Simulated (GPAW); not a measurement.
# HfB (Fm-3m) in GPAW: a series of runs

Runs on HfB. Level: r2SCAN+U. Tasks: single point.

All numbers are computed with GPAW 26.7.0; they aren't measurements. Logs are shortened: lines on timing, memory, paths and dates and some standing lists are left out, and cuts for length are marked. The log counts tension as positive stress, the text compression.

### 1 The structure

It takes space group Fm-3m (No. 225, cubic). Conventional cell: a = 4.620 Å, b = 4.620 Å, c = 4.620 Å, α = 90.00°, β = 90.00°, γ = 90.00°. Around Hf (site symmetry m-3m) lie 6 B at 2.31 Å. B (site symmetry m-3m) has 6 Hf at 2.31 Å as nearest neighbours.

### 2 Single point, r2SCAN+U

Contents of run.py:

```python
from ase.dft.bandgap import bandgap
from ase.io import read, write
from ase.units import GPa
from gpaw import GPAW, PW

atoms = read('POSCAR')

calc = GPAW(mode=PW(800),
            xc='MGGA_X_R2SCAN+MGGA_C_R2SCAN',
            kpts={'size': (10, 10, 10), 'gamma': True},
            occupations={'name': 'fermi-dirac', 'width': 0.05},
            setups={'Hf': ':d,3.0'},
            nbands=17,
            convergence={'density': 1e-05, 'energy': 1e-05},
            maxiter=150,
            txt='gpaw.txt')
atoms.calc = calc
energy = atoms.get_potential_energy()
forces = atoms.get_forces()
stress = atoms.get_stress()
calc.write('gs.gpw')
write('result.traj', atoms)
print(f'Energy: {energy:.6f} eV')
print('Forces (eV/A):')
print(forces.round(4))
print('Stress (GPa):', (stress / GPa).round(3))
print('Fermi level:', round(calc.get_fermi_level(), 4), 'eV')
print(f'Gap: {bandgap(calc)[0]:.4f} eV, direct: {bandgap(calc, direct=True)[0]:.4f} eV')
```

Contents of POSCAR:

```
HfB
1.0
    0.0000000000      2.3100000000      2.3100000000
    2.3100000000      0.0000000000      2.3100000000
    2.3100000000      2.3100000000      0.0000000000
Hf B
1 1
Direct
    0.5000000000      0.5000000000      0.5000000000
    0.0000000000      0.0000000000      0.0000000000
```

Potentials or basis: GPAW PAW data sets (gpaw-data 1.2.1), pw.

Started as:

```bash
$ OMP_NUM_THREADS=1 python run.py
```

gpaw.txt:

```text
__  _  _
 | _ |_)|_||  |
 |__||  | ||/\| - 26.7.0

Input parameters:
  mode=PW(ecut=800.0),
  convergence={'density': 1e-05, 'energy': 1e-05},
  kpts=MonkhorstPack(size=(10, 10, 10), gamma=True),
  maxiter=150,
  nbands=17,
  occupations=Occupations(name='fermi-dirac', width=0.05),
  setups={'Hf': ':d,3.0'},
  xc=XC(name='MGGA_X_R2SCAN+MGGA_C_R2SCAN')

Diagonalizing LCAO Hamiltonian
Converting LCAO to pw mode

               Hf

       B

Atoms  # Å, Bohr magnetons
|   | symbol |        x |        y |        z |    initial magnetic moments |
|---|--------|----------|----------|----------|-----------------------------|
| 0 |     Hf | 2.310000 | 2.310000 | 2.310000 | ( 0.0000,  0.0000,  0.0000) |
| 1 |      B | 0.000000 | 0.000000 | 0.000000 | ( 0.0000,  0.0000,  0.0000) |

Unit cell  # Å
| periodic |        x |        y |        z |  lengths |    angles |
|----------|----------|----------|----------|----------|-----------|
|      yes | 0.000000 | 2.310000 | 2.310000 | 3.266833 | 60.000000 |
|      yes | 2.310000 | 0.000000 | 2.310000 | 3.266833 | 60.000000 |
|      yes | 2.310000 | 2.310000 | 0.000000 | 3.266833 | 60.000000 |

Number of symmetries: 48
Symmetry operations  # r_c * U_cc + t_c -> r_c
|    | kind |            matrix            |
|----|------|------------------------------|
|  0 |  σ   |  1, 0, 0,  1, 0,-1,  1,-1, 0 |
|  1 |  C2  |  1, 0, 0,  1,-1, 0,  1, 0,-1 |
|  2 |  E   |  1, 0, 0,  0, 1, 0,  0, 0, 1 |
|  3 |  σ   |  1, 0, 0,  0, 0, 1,  0, 1, 0 |
|  4 |  C4  |  1, 0,-1,  1, 0, 0,  1,-1, 0 |
|  5 |  S6  |  1, 0,-1,  1,-1, 0,  1, 0, 0 |
|  6 |  σ   |  1, 0,-1,  0, 1,-1,  0, 0,-1 |
|  7 |  C3  |  1, 0,-1,  0, 0,-1,  0, 1,-1 |
|  8 |  S6  |  1,-1, 0,  1, 0, 0,  1, 0,-1 |
|  9 |  C4  |  1,-1, 0,  1, 0,-1,  1, 0, 0 |
| 10 |  C3  |  1,-1, 0,  0,-1, 1,  0,-1, 0 |
| 11 |  σ   |  1,-1, 0,  0,-1, 0,  0,-1, 1 |
| 12 |  σ   |  0, 1, 0,  1, 0, 0,  0, 0, 1 |
| 13 |  C4  |  0, 1, 0,  0, 1,-1, -1, 1, 0 |
| 14 |  C3  |  0, 1, 0,  0, 0, 1,  1, 0, 0 |
| 15 |  S6  |  0, 1, 0, -1, 1, 0,  0, 1,-1 |
| 16 |  C2  |  0, 1,-1,  1, 0,-1,  0, 0,-1 |
| 17 |  σ   |  0, 1,-1,  0, 1, 0, -1, 1, 0 |
| 18 |  S4  |  0, 1,-1,  0, 0,-1,  1, 0,-1 |
| 19 |  C4  |  0, 1,-1, -1, 1, 0,  0, 1, 0 |
| 20 |  C3  |  0, 0, 1,  1, 0, 0,  0, 1, 0 |
| 21 |  σ   |  0, 0, 1,  0, 1, 0,  1, 0, 0 |
| 22 |  S6  |  0, 0, 1,  0,-1, 1, -1, 0, 1 |
| 23 |  C4  |  0, 0, 1, -1, 0, 1,  0,-1, 1 |
| 24 |  S4  |  0, 0,-1,  1, 0,-1,  0, 1,-1 |
| 25 |  C3  |  0, 0,-1,  0, 1,-1,  1, 0,-1 |
| 26 |  C2  |  0, 0,-1,  0,-1, 0, -1, 0, 0 |
| 27 |  S6  |  0, 0,-1, -1, 0, 0,  0,-1, 0 |
| 28 |  S4  |  0,-1, 1,  1,-1, 0,  0,-1, 0 |
| 29 |  C4  |  0,-1, 1,  0, 0, 1, -1, 0, 1 |
| 30 |  C2  |  0,-1, 1,  0,-1, 0,  1,-1, 0 |
| 31 |  σ   |  0,-1, 1, -1, 0, 1,  0, 0, 1 |
| 32 |  C3  |  0,-1, 0,  1,-1, 0,  0,-1, 1 |
| 33 |  S6  |  0,-1, 0,  0, 0,-1, -1, 0, 0 |
| 34 |  S4  |  0,-1, 0,  0,-1, 1,  1,-1, 0 |
| 35 |  C2  |  0,-1, 0, -1, 0, 0,  0, 0,-1 |
| 36 |  C2  | -1, 1, 0,  0, 1, 0,  0, 1,-1 |
| 37 |  S6  | -1, 1, 0,  0, 1,-1,  0, 1, 0 |
| 38 |  S4  | -1, 1, 0, -1, 0, 1, -1, 0, 0 |
| 39 |  C3  | -1, 1, 0, -1, 0, 0, -1, 0, 1 |
| 40 |  S6  | -1, 0, 1,  0, 0, 1,  0,-1, 1 |
| 41 |  C2  | -1, 0, 1,  0,-1, 1,  0, 0, 1 |
| 42 |  C3  | -1, 0, 1, -1, 1, 0, -1, 0, 0 |
| 43 |  S4  | -1, 0, 1, -1, 0, 0, -1, 1, 0 |
| 44 |  C2  | -1, 0, 0,  0, 0,-1,  0,-1, 0 |
| 45 |  i   | -1, 0, 0,  0,-1, 0,  0, 0,-1 |
| 46 |  σ   | -1, 0, 0, -1, 1, 0, -1, 0, 1 |
| 47 |  C2  | -1, 0, 0, -1, 0, 1, -1, 1, 0 |

BZ-sampling:
[... 73 lines left out ...]

  B:
    name:    Boron
    Z:       5.0
    valence: 3
    core:    2
    charge:  0.0  # [|e|]
    compensation charges:
      type: gauss
      rc: 0.20  # [Å]
      lmax: 2
    cutoffs:
      filter: 1.14  # [Å]
      core: 1.38  # [Å]
    projectors
    | kind |    occ | energy [eV] | rcut [Å] |
    |------|--------|-------------|----------|
    |   2s |  2.000 |      -9.443 |    0.635 |
    |   2p |  1.000 |      -3.606 |    0.635 |
    |    s |        |      17.768 |    0.635 |
    |    p |        |      23.605 |    0.635 |
    |    d |        |       0.000 |    0.635 |

    Using partial waves for B as LCAO basis

Reference energy: -410555.604843  # eV

eigensolver:
  PPCG
  Converge bands: occupied
  niter=2

density mixing:
  MSR1-Mixer
  Pratt-step length: 0.05
  Maximum mixing coefficient: 0.75
  Old densities: 10
  SVD Regularization: 0.005
  Good broyden scale: 1.0
  Trust region scale: 1.0
  Backstep threshold: 4.0
  History deletion threshold: 6.0
  Fourier metric: weight=20.0, sigma=0.015

occupation numbers:
  Fermi-Dirac:
    width: 0.0500  # eV

poisson solver:
  ecut: 6400.0  # eV

xc functional:
  name: MGGA_X_R2SCAN+MGGA_C_R2SCAN with 2 nearest neighbor stencil

convergence criteria:
- Maximum integral of absolute [dens]ity change: 1e-05 electrons / valence electron
- Maximum [total energy] change in last 3 cyles: 1e-05 eV / valence electron
- Maximum integral of absolute [eigenst]ate change: 4e-08 eV^2 / valence electron
maximum number of iterations: 150

SCF iterations
|iter     | |      energy | eigst |  dens |
|---------|-|-------------|-------|-------|
|iter:   1| |  -28.409214 | -0.26 |       |
|iter:   2| |  -26.037612 | -1.74 | -0.92 |
|iter:   3| |  -25.557615 | -1.71 | -0.98 |
|iter:   4| |  -25.608627 | -2.26 | -1.45 |
|iter:   5| |  -25.641072 | -3.00 | -2.04 |
|iter:   6| |  -25.641656 | -4.49 | -2.67 |
|iter:   7| |  -25.642185 | -4.64 | -3.01 |
|iter:   8| |  -25.642188 | -6.77 | -3.74 |
|iter:   9| |  -25.642186c| -7.65c| -4.25 |
|iter:  10| |  -25.642186c| -8.50c| -5.21c|

Converged in 10 steps
Energy contributions relative to reference atoms: (reference = -410555.604843)

Energy contributions:
  Kinetic:          47.410304
  Coulomb:         -42.288033
  Zero:             -0.485617
  External:          0.000000
  Xc:              -30.276303
  Entropy:          -0.005073
  Spinorbit:         0.000000
  ----------------------------
  Free energy:     -25.644722
  Extrapolated:    -25.642186

dipole moment: (-7.107764, -7.107764, -7.107764)  # |e|*Ang

Fermi level: 10.721
Eigenvalues  # (at kpt = [0.000, 0.000, 0.000])
| band index |      eig [eV] | occ [0-2] |
|------------|---------------|-----------|
|          0 |       -51.408 |     2.000 |
|          1 |       -19.395 |     2.000 |
|          2 |       -19.395 |     2.000 |
|          3 |       -19.395 |     2.000 |
|          4 |         0.308 |     2.000 |
|          5 |        13.840 |     0.000 |
|          6 |        13.840 |     0.000 |
|          7 |        13.840 |     0.000 |
|          8 |        14.774 |     0.000 |
|          9 |        14.774 |     0.000 |
|         10 |        14.774 |     0.000 |
|         11 |        15.031 |     0.000 |
|         12 |        15.031 |     0.000 |
|        ... |               |           |
|         16 |        37.256 |     0.000 |

No gap
No difference between direct/indirect transitions

Forces  # eV/Ang
|       x |        y |       z |
|---------|----------|---------|
| 0.00000 | -0.00000 | 0.00000 |  # Hf   0
| 0.00000 |  0.00000 | 0.00000 |  # B    1

Stress tensor  # eV/Ang^3
|         x |         y |         z |
|-----------|-----------|-----------|
| -0.267984 |  0.000000 |  0.000000 |
|  0.000000 | -0.267984 | -0.000000 |
|  0.000000 | -0.000000 | -0.267984 |

# Writing to gs.gpw (mode='')
```

stdout:

```text
Energy: -25.642186 eV
Forces (eV/A):
[[ 0. -0.  0.]
 [ 0.  0.  0.]]
Stress (GPa): [-42.936 -42.936 -42.936  -0.      0.      0.   ]
Fermi level: 10.7206 eV
Gap: 0.0000 eV, direct: 0.0000 eV
```

Wall time 66 s (1 thread of Arm Neoverse V2, shared host); peak memory 0.3 GiB.

What came out:

```yaml
Free_energy: -25.6447 eV
Pressure: 42.9 GPa
Band_gap_on_the_k_mesh: none (metal or under the smearing width)
```

Caveat: the pressure on the cell as given is tens of GPa; the PAW data sets were made with another functional, which shifts forces and pressure a little; U without spin polarisation on a metal has little footing; the U is typed as a test and isn't derived for this compound. Spin-orbit coupling is left out, which matters for the levels of Hf.

### 3 Single point, r2SCAN+U

Edit run.py of step 2 so:

```diff
@@ -11,3 +11,3 @@
             occupations={'name': 'fermi-dirac', 'width': 0.05},
-            setups={'Hf': ':d,3.0'},
+            setups={'Hf': ':d,4.0'},
             nbands=17,
```

POSCAR is that of step 2.

Potentials or basis: GPAW PAW data sets (gpaw-data 1.2.1), pw.

Started as:

```bash
$ OMP_NUM_THREADS=1 python run.py
```

gpaw.txt:

```text
__  _  _
 | _ |_)|_||  |
 |__||  | ||/\| - 26.7.0

Input parameters:
  mode=PW(ecut=800.0),
  convergence={'density': 1e-05, 'energy': 1e-05},
  kpts=MonkhorstPack(size=(10, 10, 10), gamma=True),
  maxiter=150,
  nbands=17,
  occupations=Occupations(name='fermi-dirac', width=0.05),
  setups={'Hf': ':d,4.0'},
  xc=XC(name='MGGA_X_R2SCAN+MGGA_C_R2SCAN')

Diagonalizing LCAO Hamiltonian
Converting LCAO to pw mode

               Hf

       B

Atoms  # Å, Bohr magnetons
|   | symbol |        x |        y |        z |    initial magnetic moments |
|---|--------|----------|----------|----------|-----------------------------|
| 0 |     Hf | 2.310000 | 2.310000 | 2.310000 | ( 0.0000,  0.0000,  0.0000) |
| 1 |      B | 0.000000 | 0.000000 | 0.000000 | ( 0.0000,  0.0000,  0.0000) |

Unit cell  # Å
| periodic |        x |        y |        z |  lengths |    angles |
|----------|----------|----------|----------|----------|-----------|
|      yes | 0.000000 | 2.310000 | 2.310000 | 3.266833 | 60.000000 |
|      yes | 2.310000 | 0.000000 | 2.310000 | 3.266833 | 60.000000 |
[... 209 lines left out ...]
  Zero:             -0.469797
  External:          0.000000
  Xc:              -29.503900
  Entropy:          -0.003532
  Spinorbit:         0.000000
  ----------------------------
  Free energy:     -24.804050
  Extrapolated:    -24.802284

dipole moment: (-7.106652, -7.106652, -7.106652)  # |e|*Ang

Fermi level: 10.842
Eigenvalues  # (at kpt = [0.000, 0.000, 0.000])
| band index |      eig [eV] | occ [0-2] |
|------------|---------------|-----------|
|          0 |       -51.507 |     2.000 |
|          1 |       -19.480 |     2.000 |
|          2 |       -19.480 |     2.000 |
|          3 |       -19.480 |     2.000 |
|          4 |         0.338 |     2.000 |
|          5 |        14.227 |     0.000 |
|          6 |        14.227 |     0.000 |
|          7 |        14.227 |     0.000 |
|          8 |        14.840 |     0.000 |
|          9 |        14.840 |     0.000 |
|         10 |        14.840 |     0.000 |
|         11 |        15.148 |     0.000 |
|         12 |        15.148 |     0.000 |
|        ... |               |           |
|         16 |        37.528 |     0.000 |

No gap
No difference between direct/indirect transitions

Forces  # eV/Ang
|       x |       y |       z |
|---------|---------|---------|
| 0.00000 | 0.00000 | 0.00000 |  # Hf   0
| 0.00000 | 0.00000 | 0.00000 |  # B    1

Stress tensor  # eV/Ang^3
|         x |         y |         z |
|-----------|-----------|-----------|
| -0.291800 |  0.000000 |  0.000000 |
|  0.000000 | -0.291800 | -0.000000 |
|  0.000000 | -0.000000 | -0.291800 |

# Writing to gs.gpw (mode='')
```

Wall time 66 s (1 thread of Arm Neoverse V2, shared host); peak memory 0.3 GiB.

What came out:

```yaml
Free_energy: -24.8041 eV
Pressure: 46.8 GPa
Band_gap_on_the_k_mesh: none (metal or under the smearing width)
```

Levels at points of the mesh, in eV from the Fermi level:
| k point | band 5 | band 6 | band 7 | band 8 | band 9 | band 10 | band 11 | band 12 |
| --- | --- | --- | --- | --- | --- | --- | --- | --- |
| (0.00, 0.00, 0.00) | -10.50 | 3.38 | 3.38 | 3.38 | 4.00 | 4.00 | 4.00 | 4.31 |
| (0.50, 0.50, 0.00) | -7.42 | -1.54 | -0.44 | 2.17 | 2.17 | 6.38 | 9.72 | 9.81 |
| (0.50, 0.50, 0.50) | -5.30 | -4.88 | -1.47 | -1.47 | 8.11 | 8.11 | 8.47 | 8.91 |

Caveat: the pressure on the cell as given is tens of GPa; the PAW data sets were made with another functional, which shifts forces and pressure a little; U without spin polarisation on a metal has little footing; the U is typed as a test and isn't derived for this compound.

### 4 Single point, r2SCAN+U

Edit run.py of step 3 so:

```diff
@@ -11,3 +11,3 @@
             occupations={'name': 'fermi-dirac', 'width': 0.05},
-            setups={'Hf': ':d,4.0'},
+            setups={'Hf': ':d,5.0'},
             nbands=17,
```

POSCAR is that of step 3.

Started as:

```bash
$ OMP_NUM_THREADS=1 python run.py
```

Run time: 69 s. Hardware: 1 thread of Arm Neoverse V2, shared host; peak memory 0.3 GiB.

The run converged. Its results:

```
Free energy            : -23.9871 eV
Pressure               : 50.7 GPa
Band gap on the k mesh : none (metal or under the smearing width)
```

Levels at points of the mesh, in eV from the Fermi level:
```
           k point  band 4  band 5  band 6  band 7  band 8  band 9  band 10  band 11  band 12  band 13
(0.00, 0.00, 0.00)  -30.55  -10.62    3.64    3.64    3.64    3.92     3.92     3.92     4.28     4.28
(0.50, 0.50, 0.00)  -30.80   -7.48   -1.66   -0.28    2.07    2.07     6.36     9.60    10.24    10.24
(0.50, 0.50, 0.50)  -30.63   -5.34   -4.98   -1.49   -1.49    8.35     8.45     8.45     9.14    14.18
```

Caveat: the pressure on the cell as given is tens of GPa; the PAW data sets were made with another functional, which shifts forces and pressure a little; U without spin polarisation on a metal has little footing; the U is typed as a test and isn't derived for this compound.

### 5 Single point, r2SCAN+U

Edit run.py of step 4 so:

```diff
@@ -11,3 +11,3 @@
             occupations={'name': 'fermi-dirac', 'width': 0.05},
-            setups={'Hf': ':d,5.0'},
+            setups={'Hf': ':d,6.0'},
             nbands=17,
```

POSCAR is that of step 4.

Potentials or basis: GPAW PAW data sets (gpaw-data 1.2.1), pw.

Started as:

```bash
$ OMP_NUM_THREADS=1 python run.py
```

gpaw.txt:

```text
__  _  _
 | _ |_)|_||  |
 |__||  | ||/\| - 26.7.0

Input parameters:
  mode=PW(ecut=800.0),
  convergence={'density': 1e-05, 'energy': 1e-05},
  kpts=MonkhorstPack(size=(10, 10, 10), gamma=True),
  maxiter=150,
  nbands=17,
  occupations=Occupations(name='fermi-dirac', width=0.05),
  setups={'Hf': ':d,6.0'},
  xc=XC(name='MGGA_X_R2SCAN+MGGA_C_R2SCAN')

Diagonalizing LCAO Hamiltonian
Converting LCAO to pw mode

               Hf

       B

Atoms  # Å, Bohr magnetons
|   | symbol |        x |        y |        z |    initial magnetic moments |
|---|--------|----------|----------|----------|-----------------------------|
| 0 |     Hf | 2.310000 | 2.310000 | 2.310000 | ( 0.0000,  0.0000,  0.0000) |
| 1 |      B | 0.000000 | 0.000000 | 0.000000 | ( 0.0000,  0.0000,  0.0000) |

Unit cell  # Å
| periodic |        x |        y |        z |  lengths |    angles |
[... 206 lines left out ...]

Converged in 11 steps
Energy contributions relative to reference atoms: (reference = -410555.604843)

Energy contributions:
  Kinetic:          49.267115
  Coulomb:         -43.886061
  Zero:             -0.439602
  External:          0.000000
  Xc:              -28.133085
  Entropy:          -0.002801
  Spinorbit:         0.000000
  ----------------------------
  Free energy:     -23.194434
  Extrapolated:    -23.193034

dipole moment: (-7.104358, -7.104358, -7.104358)  # |e|*Ang

Fermi level: 11.173
Eigenvalues  # (at kpt = [0.000, 0.000, 0.000])
| band index |      eig [eV] | occ [0-2] |
|------------|---------------|-----------|
|          0 |       -51.698 |     2.000 |
|          1 |       -19.646 |     2.000 |
|          2 |       -19.646 |     2.000 |
|          3 |       -19.646 |     2.000 |
|          4 |         0.401 |     2.000 |
|          5 |        14.977 |     0.000 |
|          6 |        14.977 |     0.000 |
|          7 |        14.977 |     0.000 |
|          8 |        15.042 |     0.000 |
|          9 |        15.042 |     0.000 |
|         10 |        15.042 |     0.000 |
|         11 |        15.389 |     0.000 |
|         12 |        15.389 |     0.000 |
|        ... |               |           |
|         16 |        38.136 |     0.000 |

No gap
No difference between direct/indirect transitions

Forces  # eV/Ang
|        x |       y |        z |
|----------|---------|----------|
|  0.00000 | 0.00000 | -0.00000 |  # Hf   0
| -0.00000 | 0.00000 |  0.00000 |  # B    1

Stress tensor  # eV/Ang^3
|         x |         y |         z |
|-----------|-----------|-----------|
| -0.341694 |  0.000000 | -0.000000 |
|  0.000000 | -0.341694 | -0.000000 |
| -0.000000 | -0.000000 | -0.341694 |

# Writing to gs.gpw (mode='')
```

Run time: 72 s. Hardware: 1 thread of Arm Neoverse V2, shared host; peak memory 0.3 GiB.

Results:

* Free energy: -23.1944 eV
* Pressure: 54.7 GPa
* Band gap on the k mesh: none (metal or under the smearing width)

Caveat: the pressure on the cell as given is tens of GPa; the PAW data sets were made with another functional, which shifts forces and pressure a little; U without spin polarisation on a metal has little footing; the U is typed as a test and isn't derived for this compound. The run has no spin-orbit coupling, so splittings on Hf are missing.

### 6 Overview

| U | gap on the mesh (eV) | pressure (GPa) |
| --- | --- | --- |
| Hf d U = 3 eV | none | 42.9 |
| Hf d U = 4 eV | none | 46.8 |
| Hf d U = 5 eV | none | 50.7 |
| Hf d U = 6 eV | none | 54.7 |

Alike in all rows: task single point; level r2SCAN+U; potentials or basis GPAW PAW data sets (gpaw-data 1.2.1), pw; no spin polarisation; cell as given; k mesh 10 × 10 × 10; cutoff (eV) 800; smearing fermi-dirac 0.05 eV.

Every run on the cell as given and a fine mesh finds a metal.

Caveats: the pressure on the cell as given is tens of GPa; the PAW data sets were made with another functional, which shifts forces and pressure a little; U without spin polarisation on a metal has little footing; the U is typed as a test and isn't derived for this compound.

Total energies depend on the potentials used, so only differences within one code and one set of settings carry meaning.
